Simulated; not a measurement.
# C: B on a C site, part 3 of 3

Aim: put B on a C site into a supercell of C, relax it, and see where its spin, its levels and any extra charge sit.

DFT PBE, scalar-relativistic, plane waves, PAW.

## (5) Energy-resolved densities of the defect cell

input.yaml reads:

```yaml
crystal:
  lattice:
    - [0.0, 5.35011, 5.35011]
    - [5.35011, 0.0, 5.35011]
    - [5.35011, 5.35011, 0.0]
  atoms:
    - { symbol: B, position: [-0.0007016954, -0.0006416627, 0.0018807552] }
    - { symbol: C, position: [0.0003479115, 0.00036812, 0.333623672] }
    - { symbol: C, position: [0.0002855304, 0.0003073613, 0.6665949612] }
    - { symbol: C, position: [0.00053399, 0.3329362999, 0.0011008249] }
    - { symbol: C, position: [-0.0001829938, 0.3331917304, 0.3337795757] }
    - { symbol: C, position: [0.0003115471, 0.3328246598, 0.6665487749] }
    - { symbol: C, position: [0.000516847, 0.6654502563, 0.0011042946] }
    - { symbol: C, position: [0.0003606892, 0.6656489165, 0.3336117049] }
    - { symbol: C, position: [3.47744e-05, 0.6665181747, 0.6669675877] }
    - { symbol: C, position: [0.3329243714, 0.0005549728, 0.0011040401] }
    - { symbol: C, position: [0.3331754487, -0.0001613422, 0.333783085] }
    - { symbol: C, position: [0.3327984422, 0.000338572, 0.6665450743] }
    - { symbol: C, position: [0.3332000552, 0.333221583, 0.000367161] }
    - { symbol: C, position: [0.3331939711, 0.333204625, 0.333765056] }
    - { symbol: C, position: [0.3331435267, 0.333160764, 0.6670509158] }
    - { symbol: C, position: [0.332913228, 0.6654733181, 0.001084538] }
    - { symbol: C, position: [0.3331470312, 0.6666726924, 0.3335283037] }
    - { symbol: C, position: [0.3331351701, 0.6666741164, 0.6670581966] }
    - { symbol: C, position: [0.6654065698, 0.0005518925, 0.0011140361] }
    - { symbol: C, position: [0.6656150969, 0.0003847246, 0.3336165019] }
    - { symbol: C, position: [0.6664947337, 6.00279e-05, 0.6669631283] }
    - { symbol: C, position: [0.6654397605, 0.3329393079, 0.0010902343] }
    - { symbol: C, position: [0.6666660734, 0.3331529624, 0.3335258728] }
    - { symbol: C, position: [0.6666541994, 0.3331557, 0.6670559811] }
    - { symbol: C, position: [0.6665030421, 0.6665161949, 0.0004976947] }
    - { symbol: C, position: [0.6666556608, 0.6666680879, 0.3335356354] }
    - { symbol: C, position: [0.6664989867, 0.666519542, 0.6669600594] }
    - { symbol: C, position: [0.0855682023, 0.0855695508, 0.0850026684] }
    - { symbol: C, position: [0.08313919, 0.0831463886, 0.4168010746] }
    - { symbol: C, position: [0.085661508, 0.0856360111, 0.7431325626] }
    - { symbol: C, position: [0.0829906327, 0.4169680578, 0.0831211997] }
    - { symbol: C, position: [0.0831224993, 0.4169455952, 0.4168149835] }
    - { symbol: C, position: [0.0833355768, 0.4163319086, 0.750366349] }
    - { symbol: C, position: [0.0855023505, 0.7439703033, 0.0850316833] }
    - { symbol: C, position: [0.0832655965, 0.7501119381, 0.4165515556] }
    - { symbol: C, position: [0.0833234923, 0.7500158066, 0.750380616] }
    - { symbol: C, position: [0.4169559212, 0.0830001323, 0.0831147304] }
    - { symbol: C, position: [0.4169504057, 0.0831219815, 0.4168168117] }
    - { symbol: C, position: [0.4163267294, 0.0833479609, 0.7503591438] }
    - { symbol: C, position: [0.4169418904, 0.4169563613, 0.0831200388] }
    - { symbol: C, position: [0.4165872468, 0.4165932254, 0.4169658655] }
    - { symbol: C, position: [0.4165920181, 0.4166003777, 0.7502274687] }
    - { symbol: C, position: [0.4162050096, 0.7500799153, 0.0836751957] }
    - { symbol: C, position: [0.4165729243, 0.7498682968, 0.4169793387] }
    - { symbol: C, position: [0.4162969564, 0.7500072418, 0.7503835306] }
    - { symbol: C, position: [0.7439515113, 0.0854973657, 0.0850315931] }
    - { symbol: C, position: [0.7501005387, 0.0832817778, 0.4165418307] }
    - { symbol: C, position: [0.7500028641, 0.0833354821, 0.7503745185] }
    - { symbol: C, position: [0.7500651162, 0.416214939, 0.0836701002] }
    - { symbol: C, position: [0.7498609491, 0.416580979, 0.4169672977] }
    - { symbol: C, position: [0.7499962482, 0.416302507, 0.750380267] }
    - { symbol: C, position: [0.7500534665, 0.7500678611, 0.0836745976] }
    - { symbol: C, position: [0.7500791931, 0.7500947852, 0.4165604451] }
    - { symbol: C, position: [0.7498846697, 0.7499005121, 0.7503430635] }
magnetization:
  spin_polarized: true
basis:
  ecutwfc: 420
  fft_grid_basis: typed
kpoints:
  mp_grid: { grid: [2, 2, 2] }
hamiltonian:
  xc: pbe
  pseudopotentials: { kind: paw }
scf:
  occupations: { method: gaussian, width: 0.05 }
  n_extra_bands: 20
output:
  forces: true
  stress: false
  eigenvalues: true
  bader: false
  write_density: false
  volumetric_format: npy
  populations: true
  band_densities:
    - { e_range: [-0.25, 0.25] }
    - { e_range: [-1.2, 0.0] }
    - { e_range: [0.0, 1.2] }
  dos:
    e_range: [-30, 8]
    de: 0.02
    method: { smearing: { sigma: 0.03, scheme: gaussian } }
    projected: { site_lists: { B: [B], C: [C] } }
checkpoint:
  read: start.run
  write: ck
  compress: false
  write_wavefunctions: false
  write_every: 100000
```

Run with:

```sh
$ dft run input.yaml --threads 4 --pin off --max-ram 10240MiB --backend cpu --events-out ev --progress --plain --runs-dir out
```

Log (excerpt; [...] marks lines left out):

```text
Warning: checkpoint.read: spin seed differs: saved a98b24f8ca70…, current fabeab18c3a5…; the loaded state replaces the seed-built initial guess (but the starting_ns of a DFT+U solve that opens without the state's occupation matrices), so the run may converge into the producing seed's [...]
Warning: RAYON_NUM_THREADS=4 ignored (pool sized by the plan → 4); use --threads N
scf.n_extra_bands = 20 over 108 filled bands (N_el = 215.0): the run solves 128 bands
[...]
Pseudopotentials: kind: paw
Pseudopotential: B, paw, valence charge 3, recommended cutoff 420 eV (normal), B.paw
[...]
    46      C      3.9806     0.0000
    47      C      3.9800    -0.0000
    48      C      3.9809     0.0000
    49      C      3.9823    -0.0000
    50      C      3.9800    -0.0000
    51      C      3.9809     0.0000
    52      C      3.9806     0.0000
    53      C      3.9825     0.0000
  spilling = 0.003498 (of n_electrons = 215.000000)
--- Band densities, each state counted as filled ---
  window                                       electrons  max residual (eV)  cut levels
  e_range: [-0.25, 0.25]             1.000000 + 1.000000             2.1e-6           0
  e_range: [-1.2, 0]                 3.875000 + 3.875000             2.2e-6           0
  e_range: [0, 1.2]                  0.375000 + 0.375000             1.8e-4           0
```

It took 5.6 s on 4 threads of AMD EPYC 9R45 (Zen 5), shared host; peak memory 1.5 GiB.

A state near the Fermi level.

- The state is spread through the supercell, as for a shallow or band-like state: about 70 % lies on the atoms within 3.2 Å of the site, which are 55 % of all atoms.
- Its character is C 2p (90 %) and B 2p (10 %).
- The perfect supercell's gap is 4.2 eV at this level.

## (6) The defect with charge -1

Edit input.yaml of step 5 so:

```diff
@@ -6,3 +6,3 @@
   atoms:
-    - { symbol: B, position: [-0.0007016954, -0.0006416627, 0.0018807552] }
+    - { symbol: B, position: [-0.0007016954, -0.0006416627, 0.0018807552], spin: 0.2 }
     - { symbol: C, position: [0.0003479115, 0.00036812, 0.333623672] }
@@ -33,5 +33,5 @@
     - { symbol: C, position: [0.6664989867, 0.666519542, 0.6669600594] }
-    - { symbol: C, position: [0.0855682023, 0.0855695508, 0.0850026684] }
+    - { symbol: C, position: [0.0855682023, 0.0855695508, 0.0850026684], spin: 0.2 }
     - { symbol: C, position: [0.08313919, 0.0831463886, 0.4168010746] }
-    - { symbol: C, position: [0.085661508, 0.0856360111, 0.7431325626] }
+    - { symbol: C, position: [0.085661508, 0.0856360111, 0.7431325626], spin: 0.2 }
     - { symbol: C, position: [0.0829906327, 0.4169680578, 0.0831211997] }
@@ -39,3 +39,3 @@
     - { symbol: C, position: [0.0833355768, 0.4163319086, 0.750366349] }
-    - { symbol: C, position: [0.0855023505, 0.7439703033, 0.0850316833] }
+    - { symbol: C, position: [0.0855023505, 0.7439703033, 0.0850316833], spin: 0.2 }
     - { symbol: C, position: [0.0832655965, 0.7501119381, 0.4165515556] }
@@ -51,3 +51,3 @@
     - { symbol: C, position: [0.4162969564, 0.7500072418, 0.7503835306] }
-    - { symbol: C, position: [0.7439515113, 0.0854973657, 0.0850315931] }
+    - { symbol: C, position: [0.7439515113, 0.0854973657, 0.0850315931], spin: 0.2 }
     - { symbol: C, position: [0.7501005387, 0.0832817778, 0.4165418307] }
@@ -62,2 +62,3 @@
   spin_polarized: true
+total_charge: -1
 basis:
@@ -72,3 +73,2 @@
   occupations: { method: gaussian, width: 0.05 }
-  n_extra_bands: 20
 output:
@@ -77,20 +77,5 @@
   eigenvalues: true
-  bader: false
-  write_density: false
+  bader: true
+  write_density: true
   volumetric_format: npy
   populations: true
-  band_densities:
-    - { e_range: [-0.25, 0.25] }
-    - { e_range: [-1.2, 0.0] }
-    - { e_range: [0.0, 1.2] }
-  dos:
-    e_range: [-30, 8]
-    de: 0.02
-    method: { smearing: { sigma: 0.03, scheme: gaussian } }
-    projected: { site_lists: { B: [B], C: [C] } }
-checkpoint:
-  read: start.run
-  write: ck
-  compress: false
-  write_wavefunctions: false
-  write_every: 100000
```

Run with:

```sh
$ dft run input.yaml --threads 4 --pin off --max-ram 10240MiB --backend cpu --events-out ev --progress --plain --runs-dir out
```

Log (excerpt; [...] marks lines left out):

```text
Warning: RAYON_NUM_THREADS=4 ignored (pool sized by the plan → 4); use --threads N
[...]
[... 4 set-up lines as earlier in the session ...]
[...]
Crystal: 54 atoms, lattice volume = 306.280 Å³
Basis set: ecut = 420 eV, 5961 PW (Γ), exchange–correlation on 108×108×108 points (8 copies of the dense FFT grid, shifted against one another)
[...]
WARN: the starting moments were not kept: the SCF closed with an absolute magnetisation of 1.5e-5 μB, where they sum to 1 μB in size (5 sites). That is at most 0.1 of that sum. Measured as dr2_m measures the in/out step, that magnetisation stands 4.5e-12 eV from none, at or under the [...]
    40      C     -0.0202     0.0004     0.0000
    41      C     -0.0207     0.0004     0.0000
    42      C     -0.0188     0.0004     0.0000
    43      C     -0.0202     0.0004     0.0000
    44      C     -0.0188     0.0004     0.0000
    45      C     -0.4956     0.0056     0.0000
    46      C     -0.0184     0.0004     0.0000
    47      C     -0.0188     0.0004     0.0000
    48      C     -0.0188     0.0004     0.0000
    49      C     -0.0202     0.0004     0.0000
    50      C     -0.0188     0.0004     0.0000
    51      C     -0.0188     0.0004     0.0000
    52      C     -0.0184     0.0004     0.0000
    53      C     -0.0176     0.0004     0.0000
  estimated error of the sums over rays = 5.7e-4 e
```

It took 2.4 min on 4 threads of AMD EPYC 9R45 (Zen 5), shared host; peak memory 1.7 GiB.

## (7) Summary of results

This closing draws on all 3 parts.

```
                                quantity                                    value
gap of the perfect supercell on its mesh                                  4.16 eV
                          neutral defect  moment 0.00 μB, largest force 0.02 eV/Å
                               charge -1  moment 0.00 μB, largest force 0.82 eV/Å
```

What this shows: The state is spread through the supercell, as for a shallow or band-like state: about 70 % lies on the atoms within 3.2 Å of the site, which are 55 % of all atoms. Its character is C 2p (90 %) and B 2p (10 %). In a cell this small the defect feels its images, so levels broaden into bands. A semilocal functional narrows the host's gap and tends to spread defect states.
